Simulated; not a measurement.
A first try at a relaxation of the ions of Na₃Ca, space group Fm-3m, using the program, Python API.

`na3ca_relax.py`:
```python
# -*- coding: utf-8 -*-
from collections import Counter
import logging
import sys

import dft as az
from ase.data import atomic_numbers
import matplotlib.pyplot as plt
import numpy as np
from pymatgen.core import Structure
import spglib

logging.basicConfig(stream=sys.stdout, format="%(levelname)s:%(name)s:%(message)s")
log = logging.getLogger("dft_job")
log.setLevel(logging.INFO)


def main():
    lattice = az.Lattice.of(
        (0.0, 4.23512, 4.23512),
        (4.23512, 0.0, 4.23512),
        (4.23512, 4.23512, 0.0),
    )
    sites = [
        ("Na", (0.25, 0.25, 0.25)),
        ("Na", (0.75, 0.75, 0.75)),
        ("Na", (0.5, 0.5, 0.5)),
        ("Ca", (0.0, 0.0, 0.0)),
    ]
    system = az.Crystal(lattice=lattice)
    for symbol, position in sites:
        system = system.atom(symbol, position)

    job = system.calculation()
    job = job.functional("r2scan")
    job = job.basis(650)
    job = job.kpoints(spacing=0.38)
    job = job.occupations("fermi_dirac", width=0.1)
    job = job.relax(force_tolerance=0.005, max_steps=30, max_displacement=3.0, random_displacement=True, displacement_amplitude=0.05, displacement_seed=528)
    job = job.density()
    steps = []


    def follow(event):
        if event["event"] != "relax_step":
            return
        row = event["data"]
        steps.append(row)
        log.info(f"step {row['step']:3d}  E = {row['lagrangian_ev']:.5f} eV  largest force component = {row['allowed_force_max_ev_ang']:.4f} eV/A")


    result = job.session().plan(threads=1).execute(on_event=follow)
    r = result.report

    first, last = steps[0], steps[-1]
    symbols = [site.symbol for site in result.lattice.sites]
    log.info(f"energy gained {first['lagrangian_ev'] - last['lagrangian_ev']:.4f} eV in {len(steps) - 1} steps")

    fig, (top, bottom) = plt.subplots(2, 1, sharex=True, figsize=(4.5, 4))
    top.plot([s["lagrangian_ev"] - last["lagrangian_ev"] for s in steps], "o-")
    top.set_ylabel("E - E(final) (eV)")
    bottom.semilogy([max(s["allowed_force_max_ev_ang"], 1e-6) for s in steps], "s-")
    bottom.set(xlabel="step", ylabel="largest force (eV/A)")
    fig.tight_layout()
    fig.savefig("relax.png", dpi=100)

    moved = np.linalg.norm(np.array(last["positions_ang"]) - np.array(first["positions_ang"]), axis=1)
    print("displacement by atom (A):", " ".join(f"{s}:{d:.3f}" for s, d in zip(symbols, moved)))

    fractions = [site.position_frac for site in result.lattice.sites]
    numbers = [atomic_numbers[s] for s in symbols]
    for tolerance in (1e-3, 1e-2, 1e-1):
        print(f"space group at {tolerance} A:", spglib.get_spacegroup((result.lattice.cell_ang, fractions, numbers), symprec=tolerance))

    log.info("relaxed fractional positions")
    for site in result.lattice.sites:
        print(f"  {site.symbol:2s}", " ".join(f"{v % 1:8.5f}" for v in np.round(site.position_frac, 5)))

    n_atoms = len(r["lattice"]["sites"])
    print("F =", round(r["free_energy_ev"], 4), "eV for", n_atoms, "atoms")
    print("E(sigma -> 0) =", round(r["energy_sigma0_ev"], 4), "eV, TS =", round(r["entropy_ts_ev"], 5), "eV")
    print("closed by", r["closed_by"], "after", r["n_iterations"], "iterations")

    final = Structure(result.lattice.cell_ang, [s.symbol for s in result.lattice.sites], [s.position_frac for s in result.lattice.sites])
    shortest = {}
    for site, neighbours in zip(final, final.get_all_neighbors(5.0)):
        for other in neighbours:
            pair = "-".join(sorted((site.specie.symbol, other.specie.symbol)))
            shortest[pair] = min(shortest.get(pair, 9e9), other.nn_distance)
    for pair, distance in sorted(shortest.items(), key=lambda item: item[1]):
        log.info(f"shortest {pair:6s} {distance:.4f} A")

    rho = result.density()
    total = sum(ch.density_e_per_ang3 for ch in rho.channels[:2]) if len(rho.channels) < 3 else rho.channels[0].density_e_per_ang3
    print("grid", rho.dims, "electrons", round(float(total.mean() * rho.cell_volume_ang3), 4))
    log.info(f"density range {total.min():.4f} to {total.max():.4f} e/A^3")
    print(np.array2string(total[:: max(rho.dims[0] // 8, 1), :: max(rho.dims[1] // 8, 1), 0], precision=3, suppress_small=True))


if __name__ == "__main__":
    main()
```

```console
$ python na3ca_relax.py
INFO:dft_job:step   1  E = -6287.27378 eV  largest force component = 0.0787 eV/A
INFO:dft_job:step   2  E = -6287.27833 eV  largest force component = 0.0460 eV/A
INFO:dft_job:step   3  E = -6287.28093 eV  largest force component = 0.0033 eV/A
INFO:dft_job:step   4  E = -6287.28093 eV  largest force component = 0.0036 eV/A
INFO:dft_job:energy gained 0.0071 eV in 3 steps
displacement by atom (A): Na:0.040 Na:0.053 Na:0.043 Ca:0.051
space group at 0.001 A: P1 (1)
space group at 0.01 A: Fm-3m (225)
space group at 0.1 A: Fm-3m (225)
INFO:dft_job:relaxed fractional positions
  Na  0.24971  0.25215  0.24863
  Na  0.75010  0.75127  0.74941
  Na  0.49976  0.50186  0.49857
  Ca  0.99971  0.00168  0.99926
F = -6287.2809 eV for 4 atoms
E(sigma -> 0) = -6287.2466 eV, TS = 0.06863 eV
closed by deck_thresholds after 2 iterations
INFO:dft_job:shortest Na-Na  3.6637 A
INFO:dft_job:shortest Ca-Na  3.6654 A
grid (50, 50, 50) electrons 37.0
INFO:dft_job:density range 0.0325 to 20.7674 e/A^3
[[6.82  1.682 0.057 0.04  0.036 0.038 0.044 0.415 6.193]
 [1.635 0.098 0.042 0.037 0.036 0.04  0.054 0.724 2.366]
 [0.056 0.042 0.037 0.038 0.037 0.04  0.047 0.087 0.071]
 [0.04  0.036 0.038 0.041 0.036 0.038 0.041 0.042 0.04 ]
 [0.036 0.036 0.037 0.036 0.036 0.036 0.037 0.037 0.036]
 [0.038 0.04  0.04  0.039 0.037 0.036 0.039 0.035 0.037]
 [0.044 0.055 0.048 0.041 0.037 0.039 0.038 0.038 0.043]
 [0.43  0.773 0.091 0.042 0.037 0.035 0.038 0.045 0.191]
 [6.226 2.455 0.073 0.04  0.036 0.037 0.043 0.187 4.721]]
```

No error stopped it. What is wrong with the input all the same?

The fault: step far too long. Mended:

```diff
--- before
+++ after
@@ -38,3 +38,3 @@
     job = job.occupations("fermi_dirac", width=0.1)
-    job = job.relax(force_tolerance=0.005, max_steps=30, max_displacement=3.0, random_displacement=True, displacement_amplitude=0.05, displacement_seed=528)
+    job = job.relax(force_tolerance=0.005, max_steps=30, random_displacement=True, displacement_amplitude=0.05, displacement_seed=528)
     job = job.density()
```

The mended script runs so:

```console
$ python na3ca_relax.py
INFO:dft_job:step   1  E = -6287.27378 eV  largest force component = 0.0787 eV/A
INFO:dft_job:step   2  E = -6287.27833 eV  largest force component = 0.0460 eV/A
INFO:dft_job:step   3  E = -6287.28093 eV  largest force component = 0.0031 eV/A
INFO:dft_job:step   4  E = -6287.28093 eV  largest force component = 0.0034 eV/A
INFO:dft_job:energy gained 0.0072 eV in 3 steps
displacement by atom (A): Na:0.040 Na:0.053 Na:0.043 Ca:0.051
space group at 0.001 A: P1 (1)
space group at 0.01 A: Fm-3m (225)
space group at 0.1 A: Fm-3m (225)
INFO:dft_job:relaxed fractional positions
  Na  0.24972  0.25211  0.24868
  Na  0.75000  0.75131  0.74946
  Na  0.49980  0.50185  0.49855
  Ca  0.99975  0.00169  0.99919
F = -6287.2809 eV for 4 atoms
E(sigma -> 0) = -6287.2466 eV, TS = 0.06863 eV
closed by deck_thresholds after 2 iterations
INFO:dft_job:shortest Na-Na  3.6633 A
INFO:dft_job:shortest Ca-Na  3.6657 A
grid (50, 50, 50) electrons 37.0
INFO:dft_job:density range 0.0325 to 20.7673 e/A^3
[[6.82  1.682 0.057 0.04  0.036 0.038 0.044 0.415 6.193]
 [1.635 0.098 0.042 0.037 0.036 0.04  0.054 0.724 2.366]
 [0.056 0.042 0.037 0.038 0.037 0.04  0.047 0.087 0.071]
 [0.04  0.036 0.038 0.041 0.036 0.038 0.041 0.042 0.04 ]
 [0.036 0.036 0.037 0.036 0.036 0.036 0.037 0.037 0.036]
 [0.038 0.04  0.04  0.039 0.037 0.036 0.039 0.035 0.037]
 [0.044 0.055 0.048 0.041 0.037 0.039 0.038 0.038 0.043]
 [0.429 0.773 0.091 0.042 0.037 0.035 0.038 0.045 0.191]
 [6.226 2.454 0.073 0.04  0.036 0.037 0.043 0.187 4.721]]
```

Notes:
- Absolute energies stand on the zero of these potentials, so only differences at equal settings mean something. A total without «per atom» is that of the cell as typed.
- The mesh is modest for a metal, so energies can be off by several to tens of meV an atom and pressures by half a GPa or more; differences at equal mesh fare better.
- Energies along a relaxation are free energies. A last row that repeats the one before re-solves the same geometry more tightly.
- The first row is the displaced cell, and groups found at tight tolerances show what the force threshold leaves of the kick.
- The fields are valence quantities on the plane-wave grid; their values near the nuclei depend on the potentials.
- This cell is a computed structure, which may not be the phase found in nature.
- It ran for 110 s on 1 thread of AMD EPYC 7R43 64-Core Processor (Zen 3), on a shared host, peak memory 1.1 GiB.

(Lines on the test bed's own set-up are left out of the output.)
